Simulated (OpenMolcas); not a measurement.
# V²⁺ among point charges: CASSCF and CASPT2 levels and susceptibility, part 2 of 2

How does a field of 6 point charges split the states of V²⁺, and what χT follows?

OpenMolcas 26.06; ANO-RCC-VDZP, DKH2, active space 3 electrons in 5 orbitals (3d), orbitals: per spin and parity. Surroundings: 6 point charges of -1.5 e arranged as an octahedron (Oh), 2.18 Å from the ion. The steps go on from the part before.

**6. CASPT2: IPEA 0.25, imaginary shift 0.1 (closed shells correlated: 3s 3p)**

a.inp reads:

```
>>> COPY JOB001 $Project.JobIph
&CASPT2
Multistate=10 1 2 3 4 5 6 7 8 9 10
NoMult
Frozen=2 3
IPEA=0.25
Imaginary=0.1
MaxIter=60
WThr=0.0 0.3 0.05
PrWF=0.5
NoMix
>>> COPY JOB002 $Project.JobIph
&CASPT2
Multistate=40 1 2 3 4 5 6 7 8 9 10 11 12 13 14 15 16 17 18 19 20 21 22
23 24 25 26 27 28 29 30 31 32 33 34 35 36 37 38 39 40
NoMult
Frozen=2 3
IPEA=0.25
Imaginary=0.1
MaxIter=60
WThr=0.0 0.3 0.05
PrWF=0.5
NoMix
```

What it wrote:

```text
Orbital specifications:
      -----------------------

      Symmetry species                           1   2
                                                ag  au
      Frozen orbitals                            2   3
      Inactive orbitals                          1   3
      Active orbitals                            5   0
      Secondary orbitals                         7  13
      Deleted orbitals                           0   0
      Number of basis functions                 15  19
Type of calculation                        SS-CASPT2
      Fock operator                              state-specific
      IPEA shift                                 0.25
      Real shift                                 0.00
      Imaginary shift                            0.10
      The input orbitals will be transformed to quasi-canonical
Reference energy:        -951.8159909820
      E2 (Non-variational):      -0.2438612593
      Shift correction:          -0.0001559608
      E2 (Variational):          -0.2440172201
      Total energy:            -952.0600082021
      Residual norm:              0.0000007712
      Reference weight:           0.95042
      Contributions to the CASPT2 correlation energy
      Active & Virtual Only:         -0.0203285442
      One Inactive Excited:          -0.1026350791
      Two Inactive Excited:          -0.1208976360
Reference energy:        -951.7951572678
      E2 (Non-variational):      -0.2401508159
      Shift correction:          -0.0001358465
      E2 (Variational):          -0.2402866624
      Total energy:            -952.0354439302
      Residual norm:              0.0000001499
      Reference weight:           0.95258
      Contributions to the CASPT2 correlation energy
      Active & Virtual Only:         -0.0183799275
      One Inactive Excited:          -0.1019734707
      Two Inactive Excited:          -0.1197974176
::    CASPT2 Root  1     Total energy:   -952.06000820
::    CASPT2 Root  2     Total energy:   -952.03544393
::    CASPT2 Root  3     Total energy:   -952.03541030
::    CASPT2 Root  4     Total energy:   -952.03583317
::    CASPT2 Root  5     Total energy:   -952.02055375
::    CASPT2 Root  6     Total energy:   -952.02085762
::    CASPT2 Root  7     Total energy:   -952.02052637
::    CASPT2 Root  8     Total energy:   -951.97811460
::    CASPT2 Root  9     Total energy:   -951.97778594
::    CASPT2 Root 10     Total energy:   -951.97778869
Orbital specifications:
      -----------------------

      Symmetry species                           1   2
                                                ag  au
      Frozen orbitals                            2   3
      Inactive orbitals                          1   3
      Active orbitals                            5   0
      Secondary orbitals                         7  13
      Deleted orbitals                           0   0
      Number of basis functions                 15  19
Type of calculation                        SS-CASPT2
      Fock operator                              state-specific
      IPEA shift                                 0.25
      Real shift                                 0.00
      Imaginary shift                            0.10
      The input orbitals will be transformed to quasi-canonical
Reference energy:        -951.7429171642
      E2 (Non-variational):      -0.2563926574
      Shift correction:          -0.0002464502
      E2 (Variational):          -0.2566391076
      Total energy:            -951.9995562719
      Residual norm:              0.0000002031
      Reference weight:           0.94268
      Contributions to the CASPT2 correlation energy
      Active & Virtual Only:         -0.0270360320
      One Inactive Excited:          -0.1061315665
      Two Inactive Excited:          -0.1232250589
Reference energy:        -951.7429171642
      E2 (Non-variational):      -0.2560930527
      Shift correction:          -0.0002453716
      E2 (Variational):          -0.2563384243
      Total energy:            -951.9992555885
      Residual norm:              0.0000001939
      Reference weight:           0.94280
      Contributions to the CASPT2 correlation energy
      Active & Virtual Only:         -0.0270294930
      One Inactive Excited:          -0.1058399930
      Two Inactive Excited:          -0.1232235666
::    CASPT2 Root  1     Total energy:   -951.99955627
::    CASPT2 Root  2     Total energy:   -951.99925559
::    CASPT2 Root  3     Total energy:   -951.99605961
::    CASPT2 Root  4     Total energy:   -951.99607936
::    CASPT2 Root  5     Total energy:   -951.99607926
::    CASPT2 Root  6     Total energy:   -951.98739144
::    CASPT2 Root  7     Total energy:   -951.98327614
::    CASPT2 Root  8     Total energy:   -951.98303982
::    CASPT2 Root  9     Total energy:   -951.98298377
::    CASPT2 Root 10     Total energy:   -951.97116148
::    CASPT2 Root 11     Total energy:   -951.97115499
::    CASPT2 Root 12     Total energy:   -951.97112290
::    CASPT2 Root 13     Total energy:   -951.96804049
::    CASPT2 Root 14     Total energy:   -951.97020816
::    CASPT2 Root 15     Total energy:   -951.96986486
::    CASPT2 Root 16     Total energy:   -951.96371800
::    CASPT2 Root 17     Total energy:   -951.96402734
::    CASPT2 Root 18     Total energy:   -951.95089316
::    CASPT2 Root 19     Total energy:   -951.95090597
::    CASPT2 Root 20     Total energy:   -951.95125945
::    CASPT2 Root 21     Total energy:   -951.93793634
::    CASPT2 Root 22     Total energy:   -951.93798011
::    CASPT2 Root 23     Total energy:   -951.93695665
::    CASPT2 Root 24     Total energy:   -951.93446910
::    CASPT2 Root 25     Total energy:   -951.93686499
::    CASPT2 Root 26     Total energy:   -951.93675304
::    CASPT2 Root 27     Total energy:   -951.91386040
::    CASPT2 Root 28     Total energy:   -951.91384365
::    CASPT2 Root 29     Total energy:   -951.91080578
::    CASPT2 Root 30     Total energy:   -951.90847919
```

This run took 3 s in all on 1 thread of Arm Neoverse V2, shared host.

SS-CASPT2: lowest energy less the reference's lowest, -0.2440 hartree; reference weights 0.929 to 0.953.

Spin-free states, with their symmetry labels:

| state | degeneracy | E (cm-1) | free-ion L (%) |
| --- | --- | --- | --- |
| 4A2 | 1 | 0 | F (100) |
| 4T2 | 3 | 5365 | F (100) |
| 4T1 | 3 | 8639 | F (98) |
| 2E | 2 | 13301 | G (75) |
| 2T1 | 3 | 14032 | G (68) |
| 2A1 | 1 | 15938 | G (100) |
| 2T2 | 3 | 16879 | G (76) |
| 4T1 | 3 | 18021 | P (98) |
| 2T2 | 3 | 19503 | H (71) |
| 2T1 | 3 | 19893 | H (49) |
| 2E | 2 | 21099 | H (54) |
| 2T1 | 3 | 23920 | H (48) |
| 2T1 | 3 | 26860 | H (79) |
| 2T2 | 3 | 27210 | D (64) |
| 2E | 2 | 32078 | D (45) |
| 2A2 | 1 | 32746 | F (100) |
| 2T2 | 3 | 33258 | F (96) |
| 2T1 | 3 | 36084 | F (95) |
| 2E | 2 | 48590 | D (99) |
| 2T2 | 3 | 52805 | D (96) |

With spin-orbit coupling:

```csv
E (cm-1),Degeneracy,Label,2S+1,g
0,4,Γ8,4,
5300,2,Γ7,4,2.86 2.86 2.86
5340,4,Γ8,4,
5400,4,Γ8,4,
5420,2,Γ6,4,2.46 2.46 2.46
8520,2,Γ7,4,0.90 0.90 0.90
8540,4,Γ8,4,
8740,4,Γ8,4,
8860,2,Γ6,4,4.41 4.41 4.41
13300,4,Γ8,2,
14020,4,Γ8,2,
14100,2,Γ6,2,0.18 0.18 0.18
15980,2,Γ6,2,2.55 2.55 2.55
16830,2,Γ7,2,1.62 1.62 1.62
16920,4,Γ8,2,
17880,2,Γ6,4,2.70 2.70 2.70
17950,4,Γ8,4,
18120,4,Γ8,4,
18120,2,Γ7,4,2.62 2.62 2.62
19480,4,Γ8,2,
19590,2,Γ7,2,2.90 2.90 2.90
19770,2,Γ6,2,0.82 0.82 0.82
20010,4,Γ8,2,
21130,4,Γ8,2,
```

Powder χT (cm³ K/mol): 1.71 at 2 K, 1.71 at 5 K, 1.71 at 10 K, 1.72 at 20 K, 1.73 at 50 K, 1.75 at 100 K, 1.77 at 150 K, 1.79 at 200 K, 1.81 at 250 K, 1.83 at 300 K.

**7. The methods side by side**

A. CASSCF
B. SS-CASPT2, IPEA 0.25, imaginary shift 0.1 (closed shells correlated: 3s 3p)

| method | ground state | first state of that spin (cm-1) | first gap with spin-orbit (cm-1) | χT at 300 K |
| --- | --- | --- | --- | --- |
| A | 4A2 | 4T2 4572 | 4510.9 | 1.82 |
| B | 4A2 | 4T2 5365 | 5301.7 | 1.83 |

**8. Outcome**

The summary covers parts 1 to 2.

```
                                            quantity                                                                        value
                                              method  SS-CASPT2, IPEA 0.25, imaginary shift 0.1 (closed shells correlated: 3s 3p)
                              spin-free ground state                                              4A2, 1-fold in its orbital part
first state of the same spin within the active space                                                             4T2 at 5370 cm⁻¹
                                        lowest level                                                                    4-fold Γ8
                                          next level                                                                  5301.7 cm⁻¹
                                         χT at 300 K                                                               1.83 cm³ K/mol
                           effective moment at 300 K                                                                      3.82 μB
```

Cost by method:

| method | time of its own steps | time with the reference |
| --- | --- | --- |
| A. CASSCF | 8.9 s | 8.9 s |
| B. SS-CASPT2, IPEA 0.25, imaginary shift 0.1, +3s 3p | 3 s | 12 s |

Times are of one thread on a shared host.

In words: The spin-free ground state (4A2) comes to 100 % from free-ion F terms and keeps the highest spin of the shell. χT at 300 K is 1.83, against 1.88 cm³ K/mol for the spin alone; near agreement at one temperature doesn't show that the orbital moment is quenched. CASPT2 does not keep the components of a term degenerate, and the means are used. The field of point charges can differ much from that of real complexes. Point charges carry no covalency, so the field is a model and not that of real ligands.
